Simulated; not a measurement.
# B2H6OSi: a spread of methods and bases

Aim: run B2H6OSi under a spread of inputs, and see what each costs and gives.

Program: an electronic-structure code, Gaussian basis. Level of theory: the settings change from run to run. These are calculated values, not measurements.

## (1) The relaxed structure

The geometry comes from an earlier relaxation with PBE0-D4 in a triple-zeta def2 set; it is a stationary point, not always the lowest conformer.

SMILES `OBB[SiH3]`, 10 atoms, charge 0, spin multiplicity 1.

Atoms are counted from 1 here; the program's logs count them from 0.

Bond lengths: O1–B2 1.357 Å, O1–H5 0.960 Å, B2–B3 1.661 Å, B2–H6 1.215 Å, B3–Si4 2.012 Å, B3–H7 1.200 Å, Si4–H8 1.489 Å, Si4–H9 1.495 Å, Si4–H10 1.490 Å. Angles: B2–O1–H5 113.4°, O1–B2–B3 124.6°, O1–B2–H6 119.0°, B3–B2–H6 116.4°, B2–B3–Si4 123.2°, B2–B3–H7 121.2°, Si4–B3–H7 115.6°, B3–Si4–H8 114.8°, B3–Si4–H9 105.2°, B3–Si4–H10 112.9°, H8–Si4–H9 107.7°, H8–Si4–H10 108.1°, H9–Si4–H10 107.8°.

## (2) r2SCANh/aug-cc-pVDZ

This run has multiplicity 3, restricted open-shell orbitals, atoms shaken by 0.03 Å.

The input, in.yaml:

```yaml
crystal:
  periodic: [false, false, false]
  atoms:
    - {symbol: O, position_ang: [-1.379149, 0.905248, -1.649937]}
    - {symbol: B, position_ang: [-0.708795, 1.153863, -0.476308]}
    - {symbol: B, position_ang: [0.772073, 0.389700, -0.144662]}
    - {symbol: Si, position_ang: [0.780765, -1.318087, 0.825773]}
    - {symbol: H, position_ang: [-2.215587, 1.449446, -1.748720]}
    - {symbol: H, position_ang: [-1.220528, 1.893535, 0.320008]}
    - {symbol: H, position_ang: [1.763273, 0.927487, -0.286542]}
    - {symbol: H, position_ang: [-0.550290, -1.815795, 1.493634]}
    - {symbol: H, position_ang: [1.153626, -2.348578, -0.172957]}
    - {symbol: H, position_ang: [1.791585, -1.408969, 1.908545]}
basis:
  gaussian: {orbitals: aug-cc-pVDZ}
magnetization: {spin_polarized: false, initial_magnetization: 2}
hamiltonian: {xc: {name: r2SCANh}}
output: {forces: true}
```

On the command line:

```console
$ dft run in.yaml --threads 2 --pin off --events-out ev --progress --plain --max-ram 4352MiB
```

Log, shortened:

```text
Functional definition: r2SCANh
  name "r2SCANh"
  cite "Bursch, Neugebauer, Ehlert & Grimme, J. Chem. Phys. 156, 134105 (2022) doi:10.1063/5.0086040"
  cite "Furness, Kaplan, Ning, Perdew & Sun, J. Phys. Chem. Lett. 11, 8208 (2020) doi:10.1021/acs.jpclett.0c02405"
  cite "Furness, Kaplan, Ning, Perdew & Sun, J. Phys. Chem. Lett. 11, 9248 (2020) doi:10.1021/acs.jpclett.0c03077"
  parent r2scan
[...]
1284 factors; their error is unknown
[...]
mean field -11368.98292034 eV, -417.8024161491 hartree, gradient 1.6e-5 eV, S^2 2.000000; 4 other end points of the search recorded, 0 dependent functions left out
[...]
reference -11368.98296210 eV, -417.8024176838 hartree; 20, 18 occupied and 130, 132 virtual orbitals, 1284 factors
Total energy: -11368.98296210 eV, -417.8024176838 hartree
Atom 0 at    -1.379149     0.905248    -1.649937 Å, force    -0.558319     0.949985     0.785581 eV/Å
Atom 1 at    -0.708795     1.153863    -0.476308 Å, force    -1.893829    -0.873751    -1.025176 eV/Å
Atom 2 at     0.772073     0.389700    -0.144662 Å, force    -0.012991     0.111564     0.012798 eV/Å
Atom 3 at     0.780765    -1.318087     0.825773 Å, force    -1.917412    -1.260545     0.693236 eV/Å
Atom 4 at    -2.215587     1.449446    -1.748720 Å, force     1.428771    -0.816897     0.170059 eV/Å
Atom 5 at    -1.220528     1.893535     0.320008 Å, force     0.224972     0.353689     0.316783 eV/Å
Atom 6 at     1.763273     0.927487    -0.286542 Å, force     1.517820     0.952776    -0.293232 eV/Å
Atom 7 at    -0.550290    -1.815795     1.493634 Å, force     0.811332     0.462088    -0.545290 eV/Å
Atom 8 at     1.153626    -2.348578    -0.172957 Å, force     0.076400    -0.307570    -0.293993 eV/Å
Atom 9 at     1.791585    -1.408969     1.908545 Å, force     0.323257     0.428661     0.179234 eV/Å
Dipole moment:    -0.449233     0.305540    -0.039179 e Å
```

Run time: 26 s. Hardware: 2 threads of Arm Neoverse V1, shared host; peak memory 0.58 GiB.

Largest force 2.397 eV/Å, dipole 2.62 D.

## (3) wB97/aug-cc-pVTZ

Set apart from the defaults: unrestricted orbitals, density fitting with cc-pVTZ-jkfit, relativity set to scalar.

The input, in.yaml:

```yaml
crystal:
  periodic: [false, false, false]
  atoms:
    - {symbol: O, position_ang: [-1.411429, 0.934889, -1.680607]}
    - {symbol: B, position_ang: [-0.730418, 1.158323, -0.528464]}
    - {symbol: B, position_ang: [0.691883, 0.408537, -0.113064]}
    - {symbol: Si, position_ang: [0.764805, -1.346075, 0.869510]}
    - {symbol: H, position_ang: [-2.225626, 1.439682, -1.746934]}
    - {symbol: H, position_ang: [-1.189331, 1.934122, 0.286136]}
    - {symbol: H, position_ang: [1.753371, 0.924384, -0.331453]}
    - {symbol: H, position_ang: [-0.536248, -1.800525, 1.432653]}
    - {symbol: H, position_ang: [1.192906, -2.350170, -0.151660]}
    - {symbol: H, position_ang: [1.773188, -1.354568, 1.966682]}
basis:
  gaussian: {orbitals: aug-cc-pVTZ, fitting: {mean_field: cc-pVTZ-jkfit}}
magnetization: {spin_polarized: true, initial_magnetization: 0}
hamiltonian: {xc: {name: wB97}, pseudopotentials: {relativity: scalar}}
output: {forces: true}
```

Same command.

Log, shortened:

```text
Functional definition: wB97
  name "wB97"
  cite "Chai & Head-Gordon, J. Chem. Phys. 128, 084106 (2008) doi:10.1063/1.2834918"
  cite "Becke, J. Chem. Phys. 107, 8554 (1997) doi:10.1063/1.475007"
[...]
  # The coefficients of nought are those of the uniform gas.
[...]
      + integral(e_c_pw_opposite_spin*poly(b97_u_opposite, 1, cos1, cos2, cos3, cos4))
538 factors; integrals over basis functions are off by at most 7.3e-1 eV
538 factors; integrals over basis functions are off by at most 2.5e-2 eV
[...]
mean field -11391.85528395 eV, -418.6429600084 hartree, gradient 7.3e-5 eV, S^2 0.000000; 0 other end points of the search recorded, 0 dependent functions left out
[...]
reference -11391.85526428 eV, -418.6429592854 hartree; 19, 19 occupied and 307, 307 virtual orbitals, 538 factors
Total energy: -11391.85526428 eV, -418.6429592854 hartree
Relativity: scalar
Atom 0 at    -1.411429     0.934889    -1.680607 Å, force    -0.308262    -0.015505    -0.381801 eV/Å
Atom 1 at    -0.730418     1.158323    -0.528464 Å, force     0.044056     0.233670     0.398014 eV/Å
Atom 2 at     0.691883     0.408537    -0.113064 Å, force     0.243136    -0.084010     0.051473 eV/Å
Atom 3 at     0.764805    -1.346075     0.869510 Å, force     0.052680    -0.158791     0.012631 eV/Å
Atom 4 at    -2.225626     1.439682    -1.746934 Å, force     0.068544    -0.052960    -0.013285 eV/Å
Atom 5 at    -1.189331     1.934122     0.286136 Å, force    -0.025118    -0.011366    -0.049550 eV/Å
Atom 6 at     1.753371     0.924384    -0.331453 Å, force    -0.035779     0.004240    -0.015297 eV/Å
Atom 7 at    -0.536248    -1.800525     1.432653 Å, force     0.041769     0.029310    -0.017603 eV/Å
Atom 8 at     1.192906    -2.350170    -0.151660 Å, force    -0.026432     0.041144     0.064464 eV/Å
Atom 9 at     1.773188    -1.354568     1.966682 Å, force    -0.054594     0.014269    -0.049046 eV/Å
Dipole moment:    -0.234017     0.265250    -0.027909 e Å
```

It took 30 s on 2 threads of Arm Neoverse V1, shared host; peak memory 1.1 GiB.

Largest force 0.491 eV/Å, dipole 1.70 D, ⟨S²⟩ 0.000.

## (4) HF/x2c-TZVPPall

in.yaml, as its differences from that of step 3:

```diff
@@ -14,5 +14,3 @@
 basis:
-  gaussian: {orbitals: aug-cc-pVTZ, fitting: {mean_field: cc-pVTZ-jkfit}}
-magnetization: {spin_polarized: true, initial_magnetization: 0}
-hamiltonian: {xc: {name: wB97}, pseudopotentials: {relativity: scalar}}
-output: {forces: true}
+  gaussian: {orbitals: x2c-TZVPPall}
+hamiltonian: {xc: {name: HF}}
```

Same command.

Log:

```text
Functional definition: HF
  name "HF"
  cite "Fock, Z. Phys. 61, 126 (1930) doi:10.1007/BF01340294"
  parent pbe
  exchange = exact_x
  correlation = 0
1337 factors; their error is unknown
mean field evaluation 1: about -11354.3674 eV, gradient 3.5e1 eV
mean field evaluation 2: about -11356.7631 eV, gradient 2.1e1 eV
mean field evaluation 4: about -11357.5641 eV, gradient 6.8e-1 eV
mean field evaluation 8: about -11357.6827 eV, gradient 4.1e-1 eV
mean field -11357.68298930 eV, -417.3871513428 hartree, gradient 8.4e-5 eV, S^2 0.000000; 0 other end points of the search recorded, 0 dependent functions left out
reference -11357.68298930 eV, -417.3871513428 hartree; 19, 19 occupied and 200, 200 virtual orbitals, 1337 factors
Total energy: -11357.68298930 eV, -417.3871513428 hartree
Relativity: scalar
```

It took 1.4 s on 2 threads of Arm Neoverse V1, shared host.

## (5) B3LYP/cc-pVTZ

Set apart from the defaults: charge +1, multiplicity 2, atoms shaken by 0.15 Å, D3(BJ) dispersion, high accuracy, the search for lower states set to off.

The input, in.yaml:

```yaml
crystal:
  periodic: [false, false, false]
  atoms:
    - {symbol: O, position_ang: [-1.183100, 1.166074, -1.584815]}
    - {symbol: B, position_ang: [-0.589101, 1.462531, -0.691698]}
    - {symbol: B, position_ang: [0.590145, 0.536494, 0.001954]}
    - {symbol: Si, position_ang: [0.544280, -1.203265, 0.831675]}
    - {symbol: H, position_ang: [-1.869645, 1.657217, -1.512118]}
    - {symbol: H, position_ang: [-1.195882, 2.071657, 0.264410]}
    - {symbol: H, position_ang: [2.048347, 0.811341, -0.079860]}
    - {symbol: H, position_ang: [-0.365873, -1.918521, 1.660001]}
    - {symbol: H, position_ang: [1.616522, -2.606255, 0.022977]}
    - {symbol: H, position_ang: [2.009583, -1.649943, 1.849020]}
basis:
  gaussian: {orbitals: cc-pVTZ}
total_charge: 1
magnetization: {spin_polarized: true, initial_magnetization: 1}
hamiltonian: {xc: {name: B3LYP}, dispersion: d3bj}
accuracy: high
scf: {lower_state_search: off}
output: {forces: true}
```

The command is unchanged.

Log, shortened:

```text
Functional definition: B3LYP
  name "B3LYP"
  cite "Stephens, Devlin, Chabalowski & Frisch, J. Phys. Chem. 98, 11623 (1994) doi:10.1021/j100096a001"
  cite "Becke, Phys. Rev. A 38, 3098 (1988) doi:10.1103/PhysRevA.38.3098"
  cite "Lee, Yang & Parr, Phys. Rev. B 37, 785 (1988) doi:10.1103/PhysRevB.37.785"
  cite "Vosko, Wilk & Nusair, Can. J. Phys. 58, 1200 (1980) doi:10.1139/p80-159"
[...]
3709 factors; integrals over basis functions are off by at most 1.8e-8 eV
[...]
mean field -11362.16068311 eV, -417.5517035550 hartree, gradient 4.1e-8 eV, S^2 0.785126; 0 other end points of the search recorded, 0 dependent functions left out
[...]
reference -11362.16073215 eV, -417.5517053574 hartree; 19, 18 occupied and 189, 190 virtual orbitals, 3709 factors
Total energy: -11362.54195892 eV, -417.5657151826 hartree
[...]
Atom 1 at    -0.589101     1.462531    -0.691698 Å, force    10.369601     3.468764    17.544035 eV/Å
Atom 2 at     0.590145     0.536494     0.001954 Å, force     4.345982     0.670786    -0.218699 eV/Å
Atom 3 at     0.544280    -1.203265     0.831675 Å, force     3.093655    -2.679792     0.137399 eV/Å
Atom 4 at    -1.869645     1.657217    -1.512118 Å, force    -8.663988     4.726728    -1.140719 eV/Å
Atom 5 at    -1.195882     2.071657     0.264410 Å, force     1.008197     0.161302    -0.331246 eV/Å
Atom 6 at     2.048347     0.811341    -0.079860 Å, force    -2.970871    -0.156552     0.318384 eV/Å
Atom 7 at    -0.365873    -1.918521     1.660001 Å, force    -1.028630    -0.247913     0.502034 eV/Å
Atom 8 at     1.616522    -2.606255     0.022977 Å, force    -1.387259     1.963765     0.847934 eV/Å
Atom 9 at     2.009583    -1.649943     1.849020 Å, force    -0.969324     0.530089    -1.055876 eV/Å
Dipole moment:     0.029178    -0.073989     0.259891 e Å
Checks for a lower state left out: stability, starts, cluster_reference, orbital_swaps, neighbouring_geometries, increment
```

Wall time 32 s (2 threads of Arm Neoverse V1, shared host); peak memory 1.1 GiB.

Largest force 20.673 eV/Å, ⟨S²⟩ 0.785.

## (6) wB97M-V/6-31G*

Options: atoms shaken by 0.15 Å, density fitting with cc-pVTZ-jkfit.

The input, in.yaml:

```yaml
crystal:
  periodic: [false, false, false]
  atoms:
    - {symbol: O, position_ang: [-1.341160, 0.876863, -1.540994]}
    - {symbol: B, position_ang: [-0.839612, 1.153871, -0.128868]}
    - {symbol: B, position_ang: [0.930287, 0.209579, -0.342364]}
    - {symbol: Si, position_ang: [0.656845, -1.306712, 0.851180]}
    - {symbol: H, position_ang: [-2.276111, 1.471858, -1.922473]}
    - {symbol: H, position_ang: [-1.055102, 2.074789, 0.125136]}
    - {symbol: H, position_ang: [1.714211, 0.988813, -0.417792]}
    - {symbol: H, position_ang: [-0.689654, -1.594966, 1.278672]}
    - {symbol: H, position_ang: [1.172060, -2.312047, -0.141894]}
    - {symbol: H, position_ang: [2.044938, -1.082713, 2.386705]}
basis:
  gaussian: {orbitals: "6-31G*", fitting: {mean_field: cc-pVTZ-jkfit}}
hamiltonian: {xc: {name: wB97M-V}}
```

The command is unchanged.

Log, shortened:

```text
Functional definition: wB97M-V
  name "wB97M-V"
  cite "Mardirossian & Head-Gordon, J. Chem. Phys. 144, 214110 (2016) doi:10.1063/1.4952647"
  cite "Becke, J. Chem. Phys. 107, 8554 (1997) doi:10.1063/1.475007"
  cite "Vydrov & Van Voorhis, J. Chem. Phys. 133, 244103 (2010) doi:10.1063/1.3521275"
  # Of w^i u^j: cxij and so on, Table III.
[...]
  gx(w, u) = 1 - cx + cx01*u + cx10*w
  gss(w, u) = css00 + css04*u^4 + css10*w + css20*w^2 + css43*w^4*u^3
  gos(w, u) = cos00 + cos10*w + (cos20 + cos21*u)*w^2 + (cos60 + cos61*u)*w^6
[...]
      + integral(e_c_pw_mod_opposite_spin*gos(b97_w_opposite, b97_u_opposite)) + vv10(b, c)
538 factors; integrals over basis functions are off by at most 1.8e-1 eV
538 factors; integrals over basis functions are off by at most 3.4e-7 eV
[...]
mean field -11365.61702172 eV, -417.6787216562 hartree, gradient 4.5e-5 eV, S^2 0.000000; 0 other end points of the search recorded, 0 dependent functions left out
reference -11365.61706356 eV, -417.6787231939 hartree; 19, 19 occupied and 57, 57 virtual orbitals, 538 factors
Total energy: -11365.61706356 eV, -417.6787231939 hartree
```

Run time: 4.8 s. Hardware: 2 threads of Arm Neoverse V1, shared host.

(Part 1 of 2 ends here.)
